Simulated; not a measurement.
# H: stiffness from strained cells, part 3 of 4

Aim: the elastic tensor from the stress of slightly strained cells, and the moduli that follow. Runs: cell and atoms relaxed (PAW); reference run (PAW); cell relaxed at 20 GPa (PAW); at 20 GPa (PAW).

DFT LDA. Earlier steps stand in the parts before.

**6. More of the same log: cell relaxed at 20 GPa**

Output, continued:

```text
relax step   7: F+E_penalty+E_count = -30.82413411 eV  Δ(F+E_penalty+E_count) = -3.078e-3 eV  max|allowed force component| = 3.912e-3 eV/Å  Δτ_max = 0.0094 Å  P = +19.950 GPa  Ω = 7.673 Å³  energy of the carried Pulay correction = +1.734e-2 eV  (3 SCF iters, dr2 threshold 2.00e-7 eV, accepted)
Crystal: 2 atoms, lattice volume = 7.666 Å³
iter 1 solved again at ethr=4.16e-8 eV; its pass at ethr=3.10e-3 eV (dr2=8.33e-7 eV) is discarded
SCF iter   1: F=—  HF=-30.823406 eV  |F-HF|=—  |Δ(HF+E_count)|=         —  Δρ=1.71e-4  dr2=8.38e-7  ethr=4.16e-8  ⟨swp⟩=1.4  Hψ=4395  notcnv=0  defer=3
preconditioner: auto → none  [insulator: Δε(μ)=4.529 eV  Ē_g=25.267 eV  n_scr=0 (ndim 8)  ℏωp=19.0 eV  f_vac=0.000  ε∞_Penn≈1.6]
SCF iter   2: F=—  HF=-30.823406 eV  |F-HF|=—  |Δ(HF+E_count)|=   9.04e-8  Δρ=8.47e-5  dr2=2.01e-7  ethr=4.16e-8  ⟨swp⟩=1.0  Hψ=510  notcnv=0  defer=3
SCF iter   3: F=-30.823406 eV  HF=-30.823406 eV  |F-HF|=1.75e-11  |Δ(HF+E_count)|=   3.71e-8  Δρ=1.65e-6  dr2=7.06e-11  ethr=9.62e-10  ⟨swp⟩=4.0  Hψ=1530  notcnv=0
SCF 8 converged in 3 iterations: F = -30.823406 eV  dr2 = 7.06e-11
relax step   8: F+E_penalty+E_count = -30.82340639 eV  Δ(F+E_penalty+E_count) = +7.277e-4 eV  max|allowed force component| = 2.130e-4 eV/Å  Δτ_max = 0.0007 Å  P = +19.989 GPa  Ω = 7.666 Å³  energy of the carried Pulay correction = +1.736e-2 eV  (3 SCF iters, dr2 threshold 1.92e-8 eV, accepted)
Initial wavefunctions: pseudopotential atomic-orbital guess (no wavefunctions were taken with the density)
iter 1 solved again at ethr=1.01e-6 eV; its pass at ethr=3.10e-3 eV (dr2=2.03e-5 eV) is discarded
SCF iter   1: F=—  HF=-30.819101 eV  |F-HF|=—  |Δ(HF+E_count)|=         —  Δρ=1.46e-3  dr2=1.36e-5  ethr=1.01e-6  ⟨swp⟩=1.2  Hψ=4945  notcnv=0  defer=197
preconditioner: auto → none  [insulator: Δε(μ)=4.527 eV  Ē_g=25.270 eV  n_scr=0 (ndim 8)  ℏωp=19.0 eV  f_vac=0.000  ε∞_Penn≈1.6]
SCF iter   2: F=—  HF=-30.819123 eV  |F-HF|=—  |Δ(HF+E_count)|=   2.20e-5  Δρ=7.29e-4  dr2=3.27e-6  ethr=6.78e-7  ⟨swp⟩=1.0  Hψ=510  notcnv=0
SCF iter   3: F=—  HF=-30.819130 eV  |F-HF|=—  |Δ(HF+E_count)|=   7.52e-6  Δρ=1.06e-5  dr2=1.33e-9  ethr=1.64e-7  ⟨swp⟩=1.0  Hψ=510  notcnv=0
SCF iter   4: F=—  HF=-30.819130 eV  |F-HF|=—  |Δ(HF+E_count)|=   6.36e-9  Δρ=3.85e-7  dr2=3.64e-12  ethr=1.00e-12  ⟨swp⟩=4.3  Hψ=1053  notcnv=0
SCF iter   5: F=-30.819130 eV  HF=-30.819130 eV  |F-HF|=1.42e-14  |Δ(HF+E_count)|=  7.74e-13  Δρ=2.37e-8  dr2=1.19e-14  ethr=1.00e-12  ⟨swp⟩=2.1  Hψ=1338  notcnv=0
SCF 9 converged in 5 iterations: F = -30.819130 eV  dr2 = 1.19e-14
relax step   9: F+E_penalty+E_count = -30.81913008 eV  Δ(F+E_penalty+E_count) = +4.276e-3 eV  max|allowed force component| = 3.579e-3 eV/Å  Δτ_max = 0.0000 Å  P = +19.604 GPa  Ω = 7.666 Å³  stress off target by 4.07e-1 GPa  SCF on the basis re-selected at this cell (its energy is not comparable with the rows above)  (5 SCF iters)
basis re-selected at this cell: Δ(F+E_penalty+E_count) = +4.276e-3 eV, ΔP = -0.385 GPa vs the last step (what re-selecting the basis moved, of the pressure what is left beyond the Pulay correction that the steps carried, after the strain that the cell walked since its last selection, with what the two solves' SCF thresholds leave and, on support functions, any second-order correction that the steps lacked; it is no measure of the basis error at this ecutwfc). The dense FFT grid was sized anew with the basis: this SCF ran on 15×15×15 points, the steps before it on 20×20×20, so part of this shift can come from that change (see relax.cell in the input reference). This SCF's stress stands 4.07e-1 GPa from its target on what of the cell is left free (relax.cell.stress_tol is 5.00e-2 GPa) and its largest allowed force component is 3.58e-3 eV/Å (relax.f_tol is 2.00e-3 eV/Å): not within both, so this SCF does not close the relaxation
Crystal: 2 atoms, lattice volume = 7.623 Å³
iter 1 solved again at ethr=8.60e-7 eV; its pass at ethr=3.10e-3 eV (dr2=1.72e-5 eV) is discarded
SCF iter   1: F=—  HF=-30.813911 eV  |F-HF|=—  |Δ(HF+E_count)|=         —  Δρ=6.02e-4  dr2=1.72e-5  ethr=8.60e-7  ⟨swp⟩=1.0  Hψ=4349  notcnv=0
preconditioner: auto → none  [insulator: Δε(μ)=4.494 eV  Ē_g=25.344 eV  n_scr=0 (ndim 8)  ℏωp=19.0 eV  f_vac=0.000  ε∞_Penn≈1.6]
SCF iter   2: F=—  HF=-30.813907 eV  |F-HF|=—  |Δ(HF+E_count)|=   3.39e-6  Δρ=2.57e-4  dr2=3.10e-6  ethr=8.60e-7  ⟨swp⟩=1.0  Hψ=510  notcnv=0
SCF iter   3: F=-30.813907 eV  HF=-30.813907 eV  |F-HF|=3.68e-9  |Δ(HF+E_count)|=   4.91e-7  Δρ=1.81e-5  dr2=6.43e-9  ethr=1.00e-8  ⟨swp⟩=4.5  Hψ=1608  notcnv=0
SCF 10 converged in 3 iterations: F = -30.813907 eV  dr2 = 6.43e-9
relax step  10: F+E_penalty+E_count = -30.81390683 eV  Δ(F+E_penalty+E_count) = +5.223e-3 eV  max|allowed force component| = 7.069e-3 eV/Å  Δτ_max = 0.0010 Å  P = +20.038 GPa  Ω = 7.623 Å³  energy of the carried Pulay correction = +1.559e-4 eV  (3 SCF iters, dr2 threshold 2.00e-7 eV, accepted)
iter 1 solved again at ethr=1.12e-8 eV; its pass at ethr=3.10e-3 eV (dr2=2.24e-7 eV) is discarded
SCF iter   1: F=—  HF=-30.813934 eV  |F-HF|=—  |Δ(HF+E_count)|=         —  Δρ=8.61e-5  dr2=2.29e-7  ethr=1.12e-8  ⟨swp⟩=1.0  Hψ=4349  notcnv=0
preconditioner: auto → none  [insulator: Δε(μ)=4.491 eV  Ē_g=25.340 eV  n_scr=0 (ndim 8)  ℏωp=19.0 eV  f_vac=0.000  ε∞_Penn≈1.6]
SCF iter   2: F=-30.813933 eV  HF=-30.813933 eV  |F-HF|=1.34e-8  |Δ(HF+E_count)|=   6.13e-8  Δρ=3.71e-5  dr2=3.97e-8  ethr=2.18e-9  ⟨swp⟩=4.0  Hψ=1528  notcnv=0
SCF 11 converged in 2 iterations: F = -30.813933 eV  dr2 = 3.97e-8
relax step  11: F+E_penalty+E_count = -30.81393346 eV  Δ(F+E_penalty+E_count) = -2.663e-5 eV  max|allowed force component| = 1.953e-4 eV/Å  Δτ_max = 0.0000 Å  P = +20.000 GPa  Ω = 7.623 Å³  energy of the carried Pulay correction = +1.553e-4 eV  (2 SCF iters, dr2 threshold 4.36e-8 eV, accepted)
iter 1 solved again at ethr=1.90e-7 eV; its pass at ethr=3.10e-3 eV (dr2=3.80e-6 eV) is discarded
SCF iter   1: F=—  HF=-30.813805 eV  |F-HF|=—  |Δ(HF+E_count)|=         —  Δρ=5.53e-5  dr2=5.96e-8  ethr=1.90e-7  ⟨swp⟩=2.1  Hψ=5052  notcnv=0  defer=192
SCF iter   2: F=—  HF=-30.813805 eV  |F-HF|=—  |Δ(HF+E_count)|=   4.31e-9  Δρ=2.55e-5  dr2=1.11e-8  ethr=2.98e-9  ⟨swp⟩=1.0  Hψ=510  notcnv=0
SCF iter   3: F=—  HF=-30.813805 eV  |F-HF|=—  |Δ(HF+E_count)|=   1.23e-9  Δρ=1.60e-6  dr2=3.44e-11  ethr=5.54e-10  ⟨swp⟩=1.0  Hψ=510  notcnv=0
SCF iter   4: F=-30.813805 eV  HF=-30.813805 eV  |F-HF|=3.55e-15  |Δ(HF+E_count)|=  2.54e-11  Δρ=1.54e-8  dr2=4.24e-15  ethr=1.00e-12  ⟨swp⟩=5.0  Hψ=2216  notcnv=0
SCF 12 converged in 4 iterations: F = -30.813805 eV  dr2 = 4.24e-15
relax step  12: F+E_penalty+E_count = -30.81380461 eV  Δ(F+E_penalty+E_count) = +1.288e-4 eV  max|allowed force component| = 1.117e-5 eV/Å  Δτ_max = 0.0000 Å  P = +19.996 GPa  Ω = 7.623 Å³  stress off target by 4.64e-3 GPa  SCF on the basis re-selected at this cell (its energy is not comparable with the rows above)  (4 SCF iters)
basis re-selected at this cell: Δ(F+E_penalty+E_count) = +1.288e-4 eV, ΔP = -0.004 GPa vs the last step (what re-selecting the basis moved, of the pressure what is left beyond the Pulay correction that the steps carried, after the strain that the cell walked since its last selection, with what the two solves' SCF thresholds leave and, on support functions, any second-order correction that the steps lacked; it is no measure of the basis error at this ecutwfc). This SCF's stress stands 4.64e-3 GPa from its target on what of the cell is left free (relax.cell.stress_tol is 5.00e-2 GPa) and its largest allowed force component is 1.12e-5 eV/Å (relax.f_tol is 2.00e-3 eV/Å): within both
SCF converged after 4 iterations
Free energy (F): -30.813805 eV
Harris-Foulkes:  -30.813805 eV  (|F-HF|=3.55e-15)
Internal energy: -30.813805 eV  (E = F + TS)
E sigma→0 (E₀):  -30.813805 eV
Fermi energy:    -1.342937 eV
--- Per-component energies (eV) ---
  E_band       = -11.370893
  E_kinetic    = 28.258037
  E_local      = -26.041913  (includes V_loc(G=0)·N_el)
  E_nonlocal   = 3.278892
  E_hartree    = 3.994038
  E_xc         = -18.019527
  E_vxc        = -23.532583  (∫ρ·V_xc dr)
  E_paw        = -1.031851  (= ΣΔE_a)
  E_vpaw       = -1.319113  (= ΣTr[D̂ρ^β])
  E_aug_tail   = -0.002290  (compensation charges beyond the density's cutoff)
  E_ewald      = -21.249191
  E_smearing   = -0.000000  (= −TS)
  E_closure    = 0.000000  (closes the sum)
  Σ components = -30.813805   (vs F -30.813805, Δ=0.00e0)
--- Forces (eV/Å), atoms counted from 1 ---
  atom   1  H     -0.00000000     0.00000000     0.00001117
  atom   2  H      0.00000000     0.00000000    -0.00001117
  max |Σ_I F_I| component: 3.90e-18 eV/Å
--- Stress (GPa, compression-positive) ---
       19.995363      -0.000000      -0.000000
       -0.000000      19.995363       0.000000
       -0.000000       0.000000      19.997908
  P = ⅓ Tr σ = 19.9962 GPa (199.962 kbar)
--- Band table (eV; the first three rows and the last of 102) ---
  k-point 0: bands = ["-12.5409", "24.0863", "24.9097", "36.8324", "36.8324"]
  k-point 1: bands = ["-11.9924", "22.4701", "22.7923", "32.9241", "33.2634"]
  k-point 2: bands = ["-10.3774", "18.9529", "19.5733", "28.7806", "29.0141"]
  k-point 101: bands = ["-1.3561", "3.5898", "16.7181", "22.1651", "22.1651"]
--- Relaxed structure (10 steps of the walk, 10 accepted, 2 SCFs on fresh bases) ---
  F+E_penalty+E_count = -30.81380461 eV   max|allowed force component| = 1.117e-5 eV/Å   (the final SCF, on the basis selected at the relaxed cell)
  cell:  # Å, volume = 7.6232 Å³
    - [-1.1021323741454903, 1.1021323741454905, 1.5689442259987274]
    - [1.1021323741454903, -1.1021323741454905, 1.5689442259987274]
    - [1.1021323741454903, 1.1021323741454905, -1.5689442259987274]
  atoms:
    - { symbol: H, position: [0.8782910230960033, 0.8782910230960033, 5.294456035516696e-34] }
    - { symbol: H, position: [0.12170897690399647, 0.12170897690399647, 4.252144197933934e-35] }
```

Wall time 5 s (1 thread of Arm Neoverse V2, shared host); peak memory 0.25 GiB.

The steps of the relaxation:

```tsv
step	energy from step 1 (eV/cell)	largest force component (eV/Å)	pressure (GPa)	volume (Å³)
1	0.0000	0.0006	-0.03	15.43
2	0.0039	0.1212	1.67	13.31
3	0.0283	0.1609	4.28	11.40
4	0.0835	0.1097	8.48	9.71
5	0.1847	0.1022	16.00	8.23
6	0.2466	0.0305	19.93	7.66
7	0.2436	0.0039	19.95	7.67
8	0.2443	0.0002	19.99	7.67
9	0.2486	0.0036	19.60	7.67
10	0.2538	0.0071	20.04	7.62
11	0.2538	0.0002	20.00	7.62
12	0.2539	0.0000	20.00	7.62
```

Step 1 is the start. Steps 9, 12 repeat the geometry before on a plane-wave basis chosen anew for that cell, so the energy can jump there without any move; the table keeps such jumps.

| input's cell | before | after | change |
| --- | --- | --- | --- |
| a (Å) | 2.779 | 2.212 | -20.4 % |
| b (Å) | 2.779 | 2.212 | -20.4 % |
| c (Å) | 2.779 | 2.212 | -20.4 % |
| α (°) | 118.88 | 120.22 | +1.34° |
| β (°) | 118.88 | 120.22 | +1.34° |
| γ (°) | 91.95 | 89.62 | -2.33° |
| volume (Å³/atom) | 7.71 | 3.81 | -50.6 % |

The largest move, 0.07 Å, apart from the change of the cell, is shared by several atoms, H1 among them.

[end of part 3 of 4]
